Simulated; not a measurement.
# Cu2Sb: what a guessed cell relaxes into, part 2 of 2

Aim: relax a trial structure of Cu2Sb and see where it ends.

DFT PBE, scalar-relativistic, plane waves, PAW.

### Step 4. Relaxation on the finer mesh

The end of the coarse run is made exact in the group found at a tolerance of 0.06 Å and reduced to its primitive cell.

File input.yaml:

```yaml
crystal:
  lattice:
    - [0.0, 3.0384318772, 3.0384318772]
    - [3.0384318772, 0.0, 3.0384318772]
    - [3.0384318772, 3.0384318772, 0.0]
  atoms:
    - { symbol: Cu, position: [0.25, 0.25, 0.25] }
    - { symbol: Cu, position: [0.75, 0.75, 0.75] }
    - { symbol: Sb, position: [0.0, 0.0, 0.0] }
basis:
  ecutwfc: 420
kpoints:
  mp_grid: { grid: [14, 14, 14] }
hamiltonian:
  xc: pbe
scf:
  occupations: { method: gaussian, width: 0.1 }
output:
  forces: true
  stress: true
  eigenvalues: true
  write_density: true
  write_potential: true
  elf: true
  volumetric_format: npy
relax:
  adjacent_minimum: "off"
  f_tol: 0.01
  max_steps: 80
  cell: { stress_tol: 0.05 }
```

Command:

```bash
dft run input.yaml --threads 1 --pin off --max-ram 2560MiB --backend cpu --events-out ev --progress --plain --runs-dir out
```

Output, cut to the lines that bear on the results:

```text
Warning: RAYON_NUM_THREADS=1 ignored (pool sized by the plan → 1); use --threads N
[...]
Pseudopotentials: kind: paw
Pseudopotential: Cu, paw, valence charge 19, recommended cutoff 420 eV (normal), Cu.paw
Pseudopotential: Sb, paw, valence charge 15, recommended cutoff 420 eV (normal), Sb.paw
Functional definition: PBE
[...]
Crystal: 3 atoms, lattice volume = 56.102 Å³
Basis set: ecut = 420 eV, 1067 PW (Γ), exchange–correlation on 60×60×60 points (8 copies of the dense FFT grid, shifted against one another)
Bands: 32, of which v1, the nominal top of the filled ones, is band 27 counted from 1 (26 counted from 0)
Symmetry: 48 space group operations
Space group: Fm-3m (ITA 225), of the structure as read, at distance tolerance 3.8e-5 Å
k-points: 104 of 2744
[...]
SCF iter   1: F=—  HF=-19734.378190 eV  |F-HF|=—  |Δ(HF+E_count)|=         —  Δρ=2.45e-3  dr2=2.21e-3  ethr=1.77e-3  ⟨swp⟩=5.8  Hψ=12901  notcnv=0
[...]
  atom   2  Cu    -0.00000000    -0.00000000    -0.00000000
  atom   3  Sb    -0.00000000     0.00000000    -0.00000000
[...]
--- Stress (GPa, compression-positive) ---
       -0.018038       0.000000      -0.000000
        0.000000      -0.018038      -0.000000
       -0.000000      -0.000000      -0.018038
  P = ⅓ Tr σ = -0.0180 GPa (-0.180 kbar)
--- Band table (eV; the first three rows and the last of 104) ---
[...]
--- Relaxed structure (2 steps of the walk, 2 accepted, 1 SCFs on fresh bases) ---
  F+E_penalty+E_count = -19734.37796238 eV   max|allowed force component| = 1.773e-17 eV/Å   (the final SCF, on the basis selected at the relaxed cell)
  cell:  # Å, volume = 56.2540 Å³
    - [-1.9107645123358462e-35, 3.0411738454843817, 3.0411738454843817]
    - [3.0411738454843817, -7.32459729728741e-35, 3.0411738454843817]
    - [3.0411738454843817, 3.0411738454843817, -6.687675793175461e-35]
  atoms:
    - { symbol: Cu, position: [0.25, 0.25, 0.25] }
    - { symbol: Cu, position: [0.75, 0.75, 0.75] }
    - { symbol: Sb, position: [-2.561286663286605e-35, 2.7208512459618174e-35, 1.9450372405409556e-35] }
```

Run time: 29 s. Hardware: 1 thread of Arm Neoverse V2, shared host; peak memory 0.44 GiB.

Step by step:

```csv
step,E - E(step 1) (eV/cell),largest force component (eV/Å),pressure (GPa),volume (Å³)
1,0.0000,0.0000,0.20,56.10
2,0.0000,0.0000,-0.02,56.25
3,-0.0001,0.0000,-0.02,56.25
```

Step 1 is the start. Step 3 repeats the geometry before it on a plane-wave basis chosen anew for that cell, so its energy need not be comparable with the rows above.

Lengths and angles in the start's conventional setting:

|  | before | after | change |
| --- | --- | --- | --- |
| a (Å) | 6.077 | 6.082 | +0.1 % |
| b (Å) | 6.077 | 6.082 | +0.1 % |
| c (Å) | 6.077 | 6.082 | +0.1 % |
| volume (Å³/atom) | 18.70 | 18.75 | +0.3 % |
| shortest distance (Å) | 2.631 | 2.634 | +0.1 % |
| space group (0.01 Å) | Fm-3m | Fm-3m | same |

Forces and stress were held to the start's 48 operations: a distortion of lower symmetry was not tested.

The maps below are laid out on this run's own conventional cell (a, b, c = 6.082, 6.082, 6.082 Å).

Density in a lattice plane of the grid's cell (edges 6.08 and 6.08 Å, at 0.250 of the third edge), which holds Cu.

Values in e/Å³, 12 rows by 12 columns:
```
 0.14  0.16  0.25  0.36  0.25  0.16  0.14  0.16  0.25  0.36  0.25  0.16
 0.15  0.25  2.12  9.53  2.10  0.25  0.15  0.25  2.12  9.53  2.10  0.25
 0.15  0.36  9.53 58.16  9.53  0.36  0.15  0.36  9.53 58.16  9.53  0.36
 0.15  0.25  2.10  9.53  2.12  0.25  0.15  0.25  2.10  9.53  2.12  0.25
 0.14  0.16  0.25  0.36  0.25  0.16  0.14  0.16  0.25  0.36  0.25  0.16
 0.14  0.14  0.15  0.15  0.15  0.14  0.14  0.14  0.15  0.15  0.15  0.14
 0.14  0.16  0.25  0.36  0.25  0.16  0.14  0.16  0.25  0.36  0.25  0.16
 0.15  0.25  2.12  9.53  2.10  0.25  0.15  0.25  2.12  9.53  2.10  0.25
 0.15  0.36  9.53 58.16  9.53  0.36  0.15  0.36  9.53 58.16  9.53  0.36
 0.15  0.25  2.10  9.53  2.12  0.25  0.15  0.25  2.10  9.53  2.12  0.25
 0.14  0.16  0.25  0.36  0.25  0.16  0.14  0.16  0.25  0.36  0.25  0.16
 0.14  0.14  0.15  0.15  0.15  0.14  0.14  0.14  0.15  0.15  0.15  0.14
```
Columns run along the first of these edges and rows up along the second, over one cell in 12 and 12 even steps from the bottom left corner. Atoms in the plane (fractional): Cu at (0.25, 0.25), Cu at (0.75, 0.75), Cu at (0.25, 0.75), Cu at (0.75, 0.25).

ELF in the same plane.

Values, 12 rows by 12 columns:
```
0.36 0.29 0.18 0.16 0.18 0.29 0.36 0.29 0.18 0.16 0.18 0.29
0.27 0.18 0.21 0.38 0.21 0.18 0.27 0.18 0.21 0.38 0.21 0.18
0.23 0.16 0.38 0.90 0.38 0.16 0.23 0.16 0.38 0.90 0.38 0.16
0.27 0.18 0.21 0.38 0.21 0.18 0.27 0.18 0.21 0.38 0.21 0.18
0.36 0.29 0.18 0.16 0.18 0.29 0.36 0.29 0.18 0.16 0.18 0.29
0.38 0.36 0.27 0.23 0.27 0.36 0.38 0.36 0.27 0.23 0.27 0.36
0.36 0.29 0.18 0.16 0.18 0.29 0.36 0.29 0.18 0.16 0.18 0.29
0.27 0.18 0.21 0.38 0.21 0.18 0.27 0.18 0.21 0.38 0.21 0.18
0.23 0.16 0.38 0.90 0.38 0.16 0.23 0.16 0.38 0.90 0.38 0.16
0.27 0.18 0.21 0.38 0.21 0.18 0.27 0.18 0.21 0.38 0.21 0.18
0.36 0.29 0.18 0.16 0.18 0.29 0.36 0.29 0.18 0.16 0.18 0.29
0.38 0.36 0.27 0.23 0.27 0.36 0.38 0.36 0.27 0.23 0.27 0.36
```
Columns run along the first of these edges and rows up along the second, over one cell in 12 and 12 even steps from the bottom left corner. Atoms in the plane (fractional): Cu at (0.25, 0.25), Cu at (0.75, 0.75), Cu at (0.25, 0.75), Cu at (0.75, 0.25).

Both are smooth fields of the valence electrons: close to the nuclei they are not physical.

Outside the cores ELF peaks at 0.49 beside Sb, off the lines to its neighbours, 1.3 Å from Sb.

### Step 5. Changing settings: ecutrho_ratio 9, hubbard.sites [{species: Cu, l: d, u_eff: 5.0}], hubbard.double_counting amf

input.yaml, as its differences from that of step 4:

```diff
@@ -11,2 +11,3 @@
   ecutwfc: 420
+  ecutrho_ratio: 9
 kpoints:
@@ -15,2 +16,3 @@
   xc: pbe
+  hubbard: { sites: [{ species: Cu, l: d, u_eff: 5.0 }], double_counting: amf }
 scf:
@@ -19,8 +21,4 @@
   forces: true
+  eigenvalues: true
   stress: true
-  eigenvalues: true
-  write_density: true
-  write_potential: true
-  elf: true
-  volumetric_format: npy
 relax:
```

Command:

```bash
dft run input.yaml --threads 1 --pin off --max-ram 2560MiB --backend cpu --events-out ev --progress --plain --runs-dir out
```

Output, cut to the lines that bear on the results:

```text
Warning: RAYON_NUM_THREADS=1 ignored (pool sized by the plan → 1); use --threads N
Cu: projections on atomic orbitals take those of the free atom [Ne] 3s2 3p6 3d10 4s1, of charge +0.00 (hamiltonian.pseudopotentials.projection_atoms); the dataset's partial waves leave at most 2.0e-6 of an orbital's norm unspanned inside its sphere
Sb: projections on atomic orbitals take those of the free atom [Kr] 4d10 5s2 5p3, of charge +0.00 (hamiltonian.pseudopotentials.projection_atoms); the dataset's partial waves leave at most 3.6e-6 of an orbital's norm unspanned inside its sphere
[...]
[... 4 set-up lines as earlier in the session ...]
[...]
Crystal: 3 atoms, lattice volume = 56.102 Å³
[...]
  atom   3  Sb    -0.00000000     0.00000000     0.00000000
[...]
--- Stress (GPa, compression-positive) ---
       -0.018442      -0.000000      -0.000000
        0.000000      -0.018442      -0.000000
       -0.000000      -0.000000      -0.018442
  P = ⅓ Tr σ = -0.0184 GPa (-0.184 kbar)
--- Band table (eV; the first three rows and the last of 104) ---
[...]
Occupation matrices written to <dir>
--- Relaxed structure (2 steps of the walk, 2 accepted, 1 SCFs on fresh bases) ---
  F+E_penalty+E_count = -19734.37969567 eV   max|allowed force component| = 2.467e-17 eV/Å   (the final SCF, on the basis selected at the relaxed cell)
  cell:  # Å, volume = 56.2573 Å³
    - [-4.6574884988186255e-35, 3.041231777551198, 3.041231777551198]
    - [3.041231777551198, -9.912090907742204e-35, 3.041231777551198]
    - [3.041231777551198, 3.041231777551198, -4.6176809048116287e-35]
  atoms:
    - { symbol: Cu, position: [0.25, 0.25, 0.25] }
    - { symbol: Cu, position: [0.7499999999999999, 0.7499999999999999, 0.7499999999999999] }
    - { symbol: Sb, position: [2.701593451501015e-35, -1.700188139539335e-35, -6.575161251616525e-35] }
```

Wall time 35 s (1 thread of Arm Neoverse V2, shared host); peak memory 0.62 GiB.

| run | ending | energy change | pressure (GPa) | gap (eV) | force (eV/Å) | cycles | time |
| --- | --- | --- | --- | --- | --- | --- | --- |
| step 4 | converged | 0 | 0.0 | 0.00 | 0.00 | - | 29 s |
| variant | converged | -0.6 meV/atom (U changed: no physical gain or loss) | 0.0 | 0.00 | 0.00 | - | 35 s |

Changing the numerical grids and Hubbard U moves the energy by -0.6 meV/atom. The U term adds an energy of its own, so the shift says nothing about which run is better.

### Step 6. Outcome

This closing draws on all 2 parts. Changes of volume or cell count from the first structure of part 1.

| quantity | value |
| --- | --- |
| symmetry at the end (tolerance 0.05 Å) | space group Fm-3m (No. 225) |
| conventional cell | a = 6.082 Å, b = 6.082 Å, c = 6.082 Å, α = 90.00°, β = 90.00°, γ = 90.00° |
| volume | 18.75 Å³/atom |
| energy over the elements | +0.15 eV/atom |
| gap on the mesh | none (metal) |

**Reading.** The space group Fm-3m (No. 225) is kept, and the volume per atom grows by 24.9 % from the first guess. The formation energy is positive, so the separate elements lie lower. No finished test with a distortion of lower symmetry is shown, so the end may be a saddle point. The runs treat Sb without spin-orbit coupling.
